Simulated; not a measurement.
# CH₇AlSi₂: one molecule under many settings, part 2 of 2

Gaussian basis; the settings change from run to run. Earlier steps stand in the parts before.

### Step 7. r2SCAN0/cc-pVTZ

This run has charge +1, multiplicity 2, D4 dispersion, relativity set to none, the search for lower states set to light.

Contents of in.yaml:

```yaml
crystal:
  periodic: [false, false, false]
  atoms:
    - {symbol: C, position_ang: [-1.267267, 1.992019, -0.606082]}
    - {symbol: Al, position_ang: [-0.238840, 0.407784, -0.131965]}
    - {symbol: Si, position_ang: [0.296265, -1.353239, 1.425643]}
    - {symbol: Si, position_ang: [1.405734, -1.283150, -0.627707]}
    - {symbol: H, position_ang: [-0.785271, 2.580178, -1.389524]}
    - {symbol: H, position_ang: [-1.413574, 2.629373, 0.270972]}
    - {symbol: H, position_ang: [-2.260761, 1.698278, -0.960036]}
    - {symbol: H, position_ang: [-0.260500, -2.536741, 2.141202]}
    - {symbol: H, position_ang: [1.154959, -0.562753, 2.367860]}
    - {symbol: H, position_ang: [2.852248, -1.502022, -0.914729]}
    - {symbol: H, position_ang: [0.582406, -2.126827, -1.555235]}
basis:
  gaussian: {orbitals: cc-pVTZ}
total_charge: 1
magnetization: {spin_polarized: true, initial_magnetization: 1}
hamiltonian: {xc: {name: r2SCAN0}, dispersion: d4, pseudopotentials: {relativity: none}}
scf: {lower_state_search: light}
```

On the command line:

```
$ dft run in.yaml --threads 2 --pin off --events-out ev --progress --plain --max-ram 4352MiB
```

Standard output (excerpt; [...] marks lines left out):

```text
Functional definition: r2SCAN0
  name "r2SCAN0"
  cite "Bursch, Neugebauer, Ehlert & Grimme, J. Chem. Phys. 156, 134105 (2022) doi:10.1063/5.0086040"
  cite "Furness, Kaplan, Ning, Perdew & Sun, J. Phys. Chem. Lett. 11, 8208 (2020) doi:10.1021/acs.jpclett.0c02405"
  cite "Furness, Kaplan, Ning, Perdew & Sun, J. Phys. Chem. Lett. 11, 9248 (2020) doi:10.1021/acs.jpclett.0c03077"
  parent r2scan
[...]
1446 factors; their error is unknown
[...]
mean field -23492.26796078 eV, -863.3249239276 hartree, gradient 1.0e-5 eV, S^2 0.767877; 2 other end points of the search recorded, 0 dependent functions left out
reference -23492.26797518 eV, -863.3249244568 hartree; 27, 26 occupied and 203, 204 virtual orbitals, 1446 factors
Total energy: -23492.32766591 eV, -863.3271180505 hartree
```

Run time: 49 s. Hardware: 2 threads of Arm Neoverse V2, shared host; peak memory 1.2 GiB.

⟨S²⟩ 0.768.

### Step 8. r2SCAN/ANO-RCC-VTZP

This run has coordinates scaled by 1.25.

Contents of in.yaml:

```yaml
crystal:
  periodic: [false, false, false]
  atoms:
    - {symbol: C, position_ang: [-1.584084, 2.490024, -0.757603]}
    - {symbol: Al, position_ang: [-0.298549, 0.509730, -0.164956]}
    - {symbol: Si, position_ang: [0.370331, -1.691549, 1.782053]}
    - {symbol: Si, position_ang: [1.757168, -1.603937, -0.784634]}
    - {symbol: H, position_ang: [-0.981588, 3.225222, -1.736905]}
    - {symbol: H, position_ang: [-1.766967, 3.286716, 0.338716]}
    - {symbol: H, position_ang: [-2.825952, 2.122848, -1.200045]}
    - {symbol: H, position_ang: [-0.325625, -3.170926, 2.676503]}
    - {symbol: H, position_ang: [1.443699, -0.703441, 2.959825]}
    - {symbol: H, position_ang: [3.565310, -1.877528, -1.143411]}
    - {symbol: H, position_ang: [0.728007, -2.658534, -1.944044]}
basis:
  gaussian: {orbitals: ANO-RCC-VTZP}
hamiltonian: {xc: {name: r2SCAN}}
output: {forces: true}
```

Same command.

Standard output (excerpt; [...] marks lines left out):

```text
Functional definition: r2SCAN
  name "r2SCAN"
  cite "Furness, Kaplan, Ning, Perdew & Sun, J. Phys. Chem. Lett. 11, 8208 (2020) doi:10.1021/acs.jpclett.0c02405"
  cite "Furness, Kaplan, Ning, Perdew & Sun, J. Phys. Chem. Lett. 11, 9248 (2020) doi:10.1021/acs.jpclett.0c03077"
  parent r2scan
[...]
1665 factors; their error is unknown
[...]
mean field -23538.25535504 eV, -865.0149294950 hartree, gradient 3.7e-5 eV, S^2 0.000000; 0 other end points of the search recorded, 0 dependent functions left out
[...]
reference -23538.25538815 eV, -865.0149307121 hartree; 27, 27 occupied and 203, 203 virtual orbitals, 1665 factors
Total energy: -23538.25538815 eV, -865.0149307121 hartree
Relativity: scalar
Atom 0 at    -1.584084     2.490024    -0.757603 Å, force    -1.278674     1.628138    -0.406557 eV/Å
Atom 1 at    -0.298549     0.509730    -0.164956 Å, force    -0.176365     0.238053    -0.061293 eV/Å
Atom 2 at     0.370331    -1.691549     1.782053 Å, force     0.945535     0.376178     0.509004 eV/Å
Atom 3 at     1.757168    -1.603937    -0.784634 Å, force    -0.624035    -0.874521    -0.359388 eV/Å
Atom 4 at    -0.981588     3.225222    -1.736905 Å, force    -1.961291    -2.339694     3.154690 eV/Å
Atom 5 at    -1.766967     3.286716     0.338716 Å, force     0.584655    -2.508366    -3.527755 eV/Å
Atom 6 at    -2.825952     2.122848    -1.200045 Å, force     3.952583     1.205944     1.386273 eV/Å
Atom 7 at    -0.325625    -3.170926     2.676503 Å, force     1.059069     2.133638    -1.125130 eV/Å
Atom 8 at     1.443699    -0.703441     2.959825 Å, force    -1.546718    -1.570260    -1.588074 eV/Å
Atom 9 at     3.565310    -1.877528    -1.143411 Å, force    -2.590087     0.282825     0.384593 eV/Å
Atom 10 at     0.728007    -2.658534    -1.944044 Å, force     1.635326     1.428067     1.633638 eV/Å
Dipole moment:    -0.223416     0.357624    -0.111700 e Å
```

It took 16 s on 2 threads of Arm Neoverse V2, shared host; peak memory 0.45 GiB.

Largest force 4.390 eV/Å, dipole 2.10 D.

### Step 9. B3LYP5/cc-pVTZ-DK

Set apart from the defaults: charge -1, multiplicity 2, restricted open-shell orbitals, high accuracy.

Contents of in.yaml:

```yaml
crystal:
  periodic: [false, false, false]
  atoms:
    - {symbol: C, position_ang: [-1.267267, 1.992019, -0.606082]}
    - {symbol: Al, position_ang: [-0.238840, 0.407784, -0.131965]}
    - {symbol: Si, position_ang: [0.296265, -1.353239, 1.425643]}
    - {symbol: Si, position_ang: [1.405734, -1.283150, -0.627707]}
    - {symbol: H, position_ang: [-0.785271, 2.580178, -1.389524]}
    - {symbol: H, position_ang: [-1.413574, 2.629373, 0.270972]}
    - {symbol: H, position_ang: [-2.260761, 1.698278, -0.960036]}
    - {symbol: H, position_ang: [-0.260500, -2.536741, 2.141202]}
    - {symbol: H, position_ang: [1.154959, -0.562753, 2.367860]}
    - {symbol: H, position_ang: [2.852248, -1.502022, -0.914729]}
    - {symbol: H, position_ang: [0.582406, -2.126827, -1.555235]}
basis:
  gaussian: {orbitals: cc-pVTZ-DK}
total_charge: -1
magnetization: {spin_polarized: false, initial_magnetization: 1}
hamiltonian: {xc: {name: B3LYP5}}
accuracy: high
output: {forces: true}
```

Launched as before.

Standard output (excerpt; [...] marks lines left out):

```text
Functional definition: B3LYP5
  name "B3LYP5"
  cite "Stephens, Devlin, Chabalowski & Frisch, J. Phys. Chem. 98, 11623 (1994) doi:10.1021/j100096a001"
  cite "Becke, Phys. Rev. A 38, 3098 (1988) doi:10.1103/PhysRevA.38.3098"
  cite "Lee, Yang & Parr, Phys. Rev. B 37, 785 (1988) doi:10.1103/PhysRevB.37.785"
  cite "Vosko, Wilk & Nusair, Can. J. Phys. 58, 1200 (1980) doi:10.1139/p80-159"
[...]
4105 factors; integrals over basis functions are off by at most 1.5e-8 eV
[...]
mean field -23545.37732047 eV, -865.2766568974 hartree, gradient 3.7e-8 eV, S^2 0.750000; 2 other end points of the search recorded, 0 dependent functions left out
[...]
reference -23545.37737018 eV, -865.2766587240 hartree; 28, 27 occupied and 202, 203 virtual orbitals, 4105 factors
Total energy: -23545.37737018 eV, -865.2766587240 hartree
Relativity: scalar
[...]
Atom 1 at    -0.238840     0.407784    -0.131965 Å, force     0.464824    -0.530587     0.136729 eV/Å
Atom 2 at     0.296265    -1.353239     1.425643 Å, force    -0.000657     0.894505    -0.123922 eV/Å
Atom 3 at     1.405734    -1.283150    -0.627707 Å, force    -0.806063     0.360410    -0.273828 eV/Å
Atom 4 at    -0.785271     2.580178    -1.389524 Å, force    -0.001911     0.030191    -0.005634 eV/Å
Atom 5 at    -1.413574     2.629373     0.270972 Å, force     0.013199     0.093499    -0.097436 eV/Å
Atom 6 at    -2.260761     1.698278    -0.960036 Å, force     0.024402     0.130875    -0.067182 eV/Å
Atom 7 at    -0.260500    -2.536741     2.141202 Å, force    -0.065387    -0.301809     0.241379 eV/Å
Atom 8 at     1.154959    -0.562753     2.367860 Å, force     0.144734    -0.521094     0.416795 eV/Å
Atom 9 at     2.852248    -1.502022    -0.914729 Å, force     0.342926    -0.142417    -0.101490 eV/Å
Atom 10 at     0.582406    -2.126827    -1.555235 Å, force     0.485471    -0.486515    -0.109545 eV/Å
Dipole moment:    -0.164048     0.228309    -0.067625 e Å
```

Wall time 55 s (2 threads of Arm Neoverse V2, shared host); peak memory 1.7 GiB.

Largest force 0.924 eV/Å.

### Step 10. PBE-QIDH/6-31G*

This run has atoms shaken by 0.03 Å, density fitting with def2-universal-jkfit, finite nuclei.

Contents of in.yaml:

```yaml
crystal:
  periodic: [false, false, false]
  atoms:
    - {symbol: C, position_ang: [-1.280253, 1.993567, -0.645856]}
    - {symbol: Al, position_ang: [-0.242617, 0.436909, -0.123482]}
    - {symbol: Si, position_ang: [0.278741, -1.366726, 1.430395]}
    - {symbol: Si, position_ang: [1.413772, -1.318364, -0.655887]}
    - {symbol: H, position_ang: [-0.808630, 2.529150, -1.367397]}
    - {symbol: H, position_ang: [-1.421093, 2.678739, 0.292884]}
    - {symbol: H, position_ang: [-2.203075, 1.714286, -0.931732]}
    - {symbol: H, position_ang: [-0.224855, -2.545458, 2.151207]}
    - {symbol: H, position_ang: [1.097800, -0.537552, 2.432810]}
    - {symbol: H, position_ang: [2.845407, -1.490866, -0.935440]}
    - {symbol: H, position_ang: [0.618799, -2.054751, -1.550633]}
basis:
  gaussian: {orbitals: "6-31G*", fitting: {mean_field: def2-universal-jkfit}, nuclear_model: gaussian}
hamiltonian: {xc: {name: PBE-QIDH}}
```

Same command.

Standard output (excerpt; [...] marks lines left out):

```text
Functional definition: PBE-QIDH
  name "PBE-QIDH"
  cite "Brémond, Sancho-García, Pérez-Jiménez & Adamo, J. Chem. Phys. 141, 031101 (2014) doi:10.1063/1.4890314"
  cite "Perdew, Burke & Ernzerhof, Phys. Rev. Lett. 77, 3865 (1996) doi:10.1103/PhysRevLett.77.3865"
[...]
585 factors; integrals over basis functions are off by at most 8.4e-2 eV
[...]
mean field -23476.60067381 eV, -862.7491617510 hartree, gradient 4.1e-6 eV, S^2 0.000000; 0 other end points of the search recorded, 0 dependent functions left out
16 core orbitals not correlated: weight in the atoms' cores, before any rotation towards them, 1.000 or more for the frozen orbitals, at most 0.000 for the correlated occupied ones
reference -23476.60068746 eV, -862.7491622526 hartree; 11, 11 occupied and 59, 59 virtual orbitals, 585 factors
second order -10.83695677 eV of doubles, -0.00000000 eV of singles
Total energy: -23480.21300638 eV, -862.8819125246 hartree
```

It took 1.9 s on 2 threads of Arm Neoverse V2, shared host.

### Step 11. The runs in one table

| level | charge | multiplicity | geometry | functions | energy (eV) | time |
| --- | --- | --- | --- | --- | --- | --- |
| PBE0-DH/def2-TZVPD | 0 | 3 | shaken | 229 | -23487.420 | 13 s |
| PBE0/def2-TZVPP | 1 | 2 | relaxed | 255 | -23484.288 | 99 s |
| PBE0-DH/def2-SVP | 0 | 1 | relaxed | 103 | -23481.054 | 6.5 s |
| SVWN5/def2-TZVP | 0 | 1 | scaled | 184 | -23398.835 | 1.6 s |
| LC-wPBE/6-31G | 0 | 1 | shaken | 62 | -23490.244 | 1.4 s |
| r2SCAN0/cc-pVTZ | 1 | 2 | relaxed | 230 | -23492.328 | 49 s |
| r2SCAN/ANO-RCC-VTZP | 0 | 1 | scaled | 230 | -23538.255 | 16 s |
| B3LYP5/cc-pVTZ-DK | -1 | 2 | relaxed | 230 | -23545.377 | 55 s |
| PBE-QIDH/6-31G* | 0 | 1 | shaken | 86 | -23480.213 | 1.9 s |

### Step 12. Results

This closing draws on all 2 parts.

```
quantity                  value
    runs                      9
quickest   LC-wPBE/6-31G, 1.4 s
 slowest  PBE0/def2-TZVPP, 99 s
```

The runs differ in state or geometry as well as level, so their energies can't be set against each other. Run time spans a factor of 73, from LC-wPBE/6-31G to PBE0/def2-TZVPP. The jobs differ in tasks and options as well as level. At the PBE0-D4/def2-TZVP geometry and in the same state, runs without warnings or point charges leave forces up to 0.19 eV/Å (PBE0-DH/def2-SVP), against 4.4 eV/Å where the atoms were moved.
